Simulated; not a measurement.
# C₂H₇NSi: one molecule under many settings, part 2 of 2

Gaussian basis; the settings change from run to run. The steps go on from the part before.

## 7. CAM-B3LYP/aug-cc-pVTZ

This run has high accuracy.

in.yaml reads:

```yaml
crystal:
  periodic: [false, false, false]
  atoms:
    - {symbol: C, position_ang: [-0.415510, 1.269384, -0.336511]}
    - {symbol: N, position_ang: [-0.117325, -0.149471, -0.341560]}
    - {symbol: C, position_ang: [0.522364, -0.574233, 0.885062]}
    - {symbol: Si, position_ang: [-0.528985, -1.098065, -1.706576]}
    - {symbol: H, position_ang: [-0.896742, 1.555690, -1.272921]}
    - {symbol: H, position_ang: [0.500100, 1.861441, -0.219888]}
    - {symbol: H, position_ang: [-1.085994, 1.525612, 0.492510]}
    - {symbol: H, position_ang: [1.462799, -0.031224, 1.041133]}
    - {symbol: H, position_ang: [0.733650, -1.640785, 0.847247]}
    - {symbol: H, position_ang: [-0.121100, -0.370167, 1.749908]}
    - {symbol: H, position_ang: [0.012045, -2.405283, -1.117705]}
basis:
  gaussian: {orbitals: aug-cc-pVTZ}
hamiltonian: {xc: {name: CAM-B3LYP}}
accuracy: high
output: {forces: true}
```

Command:

```console
dft run in.yaml --threads 4 --pin off --events-out ev --progress --plain --max-ram 10444MiB
```

Log (excerpt; [...] marks lines left out):

```text
Functional definition: CAM-B3LYP
  name "CAM-B3LYP"
  cite "Yanai, Tew & Handy, Chem. Phys. Lett. 393, 51 (2004) doi:10.1016/j.cplett.2004.06.011"
  cite "Iikura, Tsuneda, Yanai & Hirao, J. Chem. Phys. 115, 3540 (2001) doi:10.1063/1.1383587"
  cite "Becke, Phys. Rev. A 38, 3098 (1988) doi:10.1103/PhysRevA.38.3098"
  cite "Lee, Yang & Parr, Phys. Rev. B 37, 785 (1988) doi:10.1103/PhysRevB.37.785"
  cite "Vosko, Wilk & Nusair, Can. J. Phys. 58, 1200 (1980) doi:10.1139/p80-159"
[...]
  # Exact exchange under (alpha + beta erf(omega r))/r, Becke's under what is left of 1/r.
[...]
5317 factors; integrals over basis functions are off by at most 3.5e-9 eV
891 factors; integrals over basis functions are off by at most 2.2e-9 eV
[...]
mean field -11554.81832938 eV, -424.6317414674 hartree, gradient 2.8e-8 eV, S^2 0.000000; 0 other end points of the search recorded, 0 dependent functions left out
[...]
Atom 1 at    -0.117325    -0.149471    -0.341560 Å, force    -0.047890    -0.035727    -0.122400 eV/Å
Atom 2 at     0.522364    -0.574233     0.885062 Å, force     0.105890    -0.076213     0.199181 eV/Å
Atom 3 at    -0.528985    -1.098065    -1.706576 Å, force     0.050234    -0.135381     0.047145 eV/Å
Atom 4 at    -0.896742     1.555690    -1.272921 Å, force     0.049376    -0.001334     0.108991 eV/Å
Atom 5 at     0.500100     1.861441    -0.219888 Å, force    -0.090790    -0.050744    -0.014529 eV/Å
Atom 6 at    -1.085994     1.525612     0.492510 Å, force     0.061431    -0.018621    -0.083086 eV/Å
Atom 7 at     1.462799    -0.031224     1.041133 Å, force    -0.087938    -0.058173    -0.015914 eV/Å
Atom 8 at     0.733650    -1.640785     0.847247 Å, force    -0.012126     0.108256     0.025416 eV/Å
Atom 9 at    -0.121100    -0.370167     1.749908 Å, force     0.061978    -0.025377    -0.082882 eV/Å
Atom 10 at     0.012045    -2.405283    -1.117705 Å, force    -0.041887     0.056910    -0.066477 eV/Å
Dipole moment:     0.116697     0.222284     0.365279 e Å
```

Run time: 42 s. Hardware: 4 threads of Arm Neoverse V2, shared host; peak memory 4.9 GiB.

Largest force 0.241 eV/Å, dipole 2.13 D.

## 8. BLYP/x2c-TZVPPall

This run has charge +1, multiplicity 2, restricted open-shell orbitals, atoms shaken by 0.15 Å, density fitting with cc-pVTZ-jkfit, D3(BJ) with three-body dispersion, relativity set to none, high accuracy.

in.yaml reads:

```yaml
crystal:
  periodic: [false, false, false]
  atoms:
    - {symbol: C, position_ang: [-0.309399, 1.193593, -0.351060]}
    - {symbol: N, position_ang: [0.011447, -0.106429, -0.240971]}
    - {symbol: C, position_ang: [0.601262, -0.732603, 0.671544]}
    - {symbol: Si, position_ang: [-0.460736, -0.895195, -1.797058]}
    - {symbol: H, position_ang: [-1.011864, 1.559389, -1.405989]}
    - {symbol: H, position_ang: [0.496308, 1.981255, -0.143884]}
    - {symbol: H, position_ang: [-1.197563, 1.616556, 0.233645]}
    - {symbol: H, position_ang: [1.376757, -0.123803, 1.131980]}
    - {symbol: H, position_ang: [0.558521, -1.413747, 0.885157]}
    - {symbol: H, position_ang: [-0.072202, -0.336818, 1.500107]}
    - {symbol: H, position_ang: [0.163413, -2.590207, -1.478188]}
basis:
  gaussian: {orbitals: x2c-TZVPPall, fitting: {mean_field: cc-pVTZ-jkfit}}
total_charge: 1
magnetization: {spin_polarized: false, initial_magnetization: 1}
hamiltonian: {xc: {name: BLYP}, dispersion: d3bjatm, pseudopotentials: {relativity: none}}
accuracy: high
```

The command is unchanged.

Log (excerpt; [...] marks lines left out):

```text
Functional definition: BLYP
  name "BLYP"
  cite "Becke, Phys. Rev. A 38, 3098 (1988) doi:10.1103/PhysRevA.38.3098"
  cite "Lee, Yang & Parr, Phys. Rev. B 37, 785 (1988) doi:10.1103/PhysRevB.37.785"
[...]
568 factors; integrals over basis functions are off by at most 1.0e0 eV
[...]
mean field -11535.50898150 eV, -423.9221360214 hartree, gradient 1.3e-8 eV, S^2 0.750000; 4 other end points of the search recorded, 0 dependent functions left out
reference -11535.50903952 eV, -423.9221381534 hartree; 20, 19 occupied and 213, 214 virtual orbitals, 568 factors
WARN: the results are in doubt because the basis set is contracted for relativity, which is off
Total energy: -11536.03094237 eV, -423.9413177294 hartree
In doubt: the basis set is contracted for relativity, which is off
```

Wall time 13 s (4 threads of Arm Neoverse V2, shared host); peak memory 0.54 GiB.

## 9. SPW92/cc-pVTZ

This run has relativity set to scalar.

in.yaml reads:

```yaml
crystal:
  periodic: [false, false, false]
  atoms:
    - {symbol: C, position_ang: [-0.415510, 1.269384, -0.336511]}
    - {symbol: N, position_ang: [-0.117325, -0.149471, -0.341560]}
    - {symbol: C, position_ang: [0.522364, -0.574233, 0.885062]}
    - {symbol: Si, position_ang: [-0.528985, -1.098065, -1.706576]}
    - {symbol: H, position_ang: [-0.896742, 1.555690, -1.272921]}
    - {symbol: H, position_ang: [0.500100, 1.861441, -0.219888]}
    - {symbol: H, position_ang: [-1.085994, 1.525612, 0.492510]}
    - {symbol: H, position_ang: [1.462799, -0.031224, 1.041133]}
    - {symbol: H, position_ang: [0.733650, -1.640785, 0.847247]}
    - {symbol: H, position_ang: [-0.121100, -0.370167, 1.749908]}
    - {symbol: H, position_ang: [0.012045, -2.405283, -1.117705]}
basis:
  gaussian: {orbitals: cc-pVTZ}
hamiltonian: {xc: {name: SPW92}, pseudopotentials: {relativity: scalar}}
output: {forces: true}
```

Same command.

Log (excerpt; [...] marks lines left out):

```text
Functional definition: SPW92
  name "SPW92"
  cite "Dirac, Proc. Camb. Phil. Soc. 26, 376 (1930) doi:10.1017/S0305004100016108"
  cite "Slater, Phys. Rev. 81, 385 (1951) doi:10.1103/PhysRev.81.385"
  cite "Perdew & Wang, Phys. Rev. B 45, 13244 (1992) doi:10.1103/PhysRevB.45.13244"
[...]
1198 factors; their error is unknown
[...]
mean field -11508.24065789 eV, -422.9200436119 hartree, gradient 5.1e-5 eV, S^2 0.000000; 0 other end points of the search recorded, 0 dependent functions left out
[...]
reference -11508.24069491 eV, -422.9200449722 hartree; 20, 20 occupied and 202, 202 virtual orbitals, 1198 factors
Total energy: -11508.24069491 eV, -422.9200449722 hartree
Relativity: scalar
Atom 0 at    -0.415510     1.269384    -0.336511 Å, force     0.116803    -0.537302     0.007446 eV/Å
Atom 1 at    -0.117325    -0.149471    -0.341560 Å, force     0.113924     0.154727     0.328706 eV/Å
Atom 2 at     0.522364    -0.574233     0.885062 Å, force    -0.242987     0.192796    -0.452284 eV/Å
Atom 3 at    -0.528985    -1.098065    -1.706576 Å, force    -0.158363     0.157275    -0.279662 eV/Å
Atom 4 at    -0.896742     1.555690    -1.272921 Å, force    -0.137464     0.047600    -0.283965 eV/Å
Atom 5 at     0.500100     1.861441    -0.219888 Å, force     0.258753     0.143534     0.052851 eV/Å
Atom 6 at    -1.085994     1.525612     0.492510 Å, force    -0.167264     0.053238     0.243995 eV/Å
Atom 7 at     1.462799    -0.031224     1.041133 Å, force     0.243516     0.171961     0.041014 eV/Å
Atom 8 at     0.733650    -1.640785     0.847247 Å, force     0.046607    -0.331488    -0.053109 eV/Å
Atom 9 at    -0.121100    -0.370167     1.749908 Å, force    -0.176618     0.082607     0.229028 eV/Å
Atom 10 at     0.012045    -2.405283    -1.117705 Å, force     0.103095    -0.134950     0.165981 eV/Å
Dipole moment:     0.132111     0.262611     0.418703 e Å
```

Run time: 1.3 s. Hardware: 4 threads of Arm Neoverse V2, shared host.

Largest force 0.550 eV/Å, dipole 2.46 D.

## 10. CAM-B3LYP/6-31G*

Options: D3(BJ) with three-body dispersion.

in.yaml: that of step 9 with these lines changed.

```diff
@@ -15,4 +15,4 @@
 basis:
-  gaussian: {orbitals: cc-pVTZ}
-hamiltonian: {xc: {name: SPW92}, pseudopotentials: {relativity: scalar}}
+  gaussian: {orbitals: "6-31G*"}
+hamiltonian: {xc: {name: CAM-B3LYP}, dispersion: d3bjatm}
 output: {forces: true}
```

Launched as before.

Log (excerpt; [...] marks lines left out):

```text
Functional definition: CAM-B3LYP
  name "CAM-B3LYP"
  cite "Yanai, Tew & Handy, Chem. Phys. Lett. 393, 51 (2004) doi:10.1016/j.cplett.2004.06.011"
  cite "Iikura, Tsuneda, Yanai & Hirao, J. Chem. Phys. 115, 3540 (2001) doi:10.1063/1.1383587"
  cite "Becke, Phys. Rev. A 38, 3098 (1988) doi:10.1103/PhysRevA.38.3098"
  cite "Lee, Yang & Parr, Phys. Rev. B 37, 785 (1988) doi:10.1103/PhysRevB.37.785"
  cite "Vosko, Wilk & Nusair, Can. J. Phys. 58, 1200 (1980) doi:10.1139/p80-159"
[...]
  # Exact exchange under (alpha + beta erf(omega r))/r, Becke's under what is left of 1/r.
[...]
816 factors; integrals over basis functions are off by at most 7.5e-4 eV
292 factors; integrals over basis functions are off by at most 6.1e-6 eV
[...]
mean field -11552.52156111 eV, -424.5473367903 hartree, gradient 4.2e-5 eV, S^2 0.000000; 0 other end points of the search recorded, 0 dependent functions left out
[...]
Atom 1 at    -0.117325    -0.149471    -0.341560 Å, force    -0.026947    -0.054602    -0.084822 eV/Å
Atom 2 at     0.522364    -0.574233     0.885062 Å, force     0.091397    -0.050452     0.179029 eV/Å
Atom 3 at    -0.528985    -1.098065    -1.706576 Å, force    -0.021370    -0.191664    -0.138901 eV/Å
Atom 4 at    -0.896742     1.555690    -1.272921 Å, force    -0.015712     0.031288    -0.020555 eV/Å
Atom 5 at     0.500100     1.861441    -0.219888 Å, force     0.037092     0.024915     0.001593 eV/Å
Atom 6 at    -1.085994     1.525612     0.492510 Å, force    -0.029935     0.010610     0.031506 eV/Å
Atom 7 at     1.462799    -0.031224     1.041133 Å, force     0.040170     0.016205     0.000428 eV/Å
Atom 8 at     0.733650    -1.640785     0.847247 Å, force     0.017401    -0.044594     0.018247 eV/Å
Atom 9 at    -0.121100    -0.370167     1.749908 Å, force    -0.029403     0.002097     0.031626 eV/Å
Atom 10 at     0.012045    -2.405283    -1.117705 Å, force    -0.021569     0.037651    -0.030313 eV/Å
Dipole moment:     0.138627     0.227292     0.416557 e Å
```

It took 1.1 s on 4 threads of Arm Neoverse V2, shared host.

Largest force 0.238 eV/Å, dipole 2.37 D.

## 11. The runs in one table

| level | charge | multiplicity | geometry | functions | energy (eV) | time |
| --- | --- | --- | --- | --- | --- | --- |
| wB97X/x2c-TZVPPall | 0 | 1 | shaken | 233 | -11571.035 | 4.3 s |
| PBE0-DH/aug-cc-pVTZ | 0 | 1 | relaxed | 349 | -11548.411 | 25 s |
| PBEsol/6-31G | 0 | 1 | relaxed | 54 | -11513.852 | 1.6 s |
| CAM-B3LYP/6-31G | 1 | 2 | relaxed | 54 | -11542.531 | 1.7 s |
| r2SCAN50/aug-cc-pVTZ | 0 | 1 | relaxed | 349 | -11552.644 | 4.7 s |
| CAM-B3LYP/aug-cc-pVTZ | 0 | 1 | relaxed | 349 | -11554.818 | 42 s |
| BLYP/x2c-TZVPPall | 1 | 2 | shaken | 233 | -11536.031 | 13 s |
| SPW92/cc-pVTZ | 0 | 1 | relaxed | 222 | -11508.241 | 1.3 s |
| CAM-B3LYP/6-31G* | 0 | 1 | relaxed | 78 | -11552.705 | 1.1 s |

## 12. Summary of results

What follows sums up all 2 parts.

| quantity | value |
| --- | --- |
| runs | 9 |
| quickest | CAM-B3LYP/6-31G*, 1.1 s |
| slowest | CAM-B3LYP/aug-cc-pVTZ, 42 s |
| spread of total energies, same state and geometry | 46.6 eV |
| dipole, same state and geometry | 2.13 to 3.05 D |

**Reading.** CAM-B3LYP/aug-cc-pVTZ took 40 times as long as CAM-B3LYP/6-31G*. The jobs differ in tasks and options as well as level. The totals spread over 47 eV; they can't be compared across methods or bases. Some of these runs are scalar-relativistic and others not, which shifts the totals of all-electron atoms past neon by eV; core potentials, where a basis has them, take the core out of the total altogether. At the PBE0-D4/def2-TZVP geometry and in the same state, runs without warnings or point charges leave forces up to 2.10 eV/Å (PBEsol/6-31G), against 16.8 eV/Å where the atoms were moved. At that geometry and state the dipole changes by 43 % between the lowest and highest value.
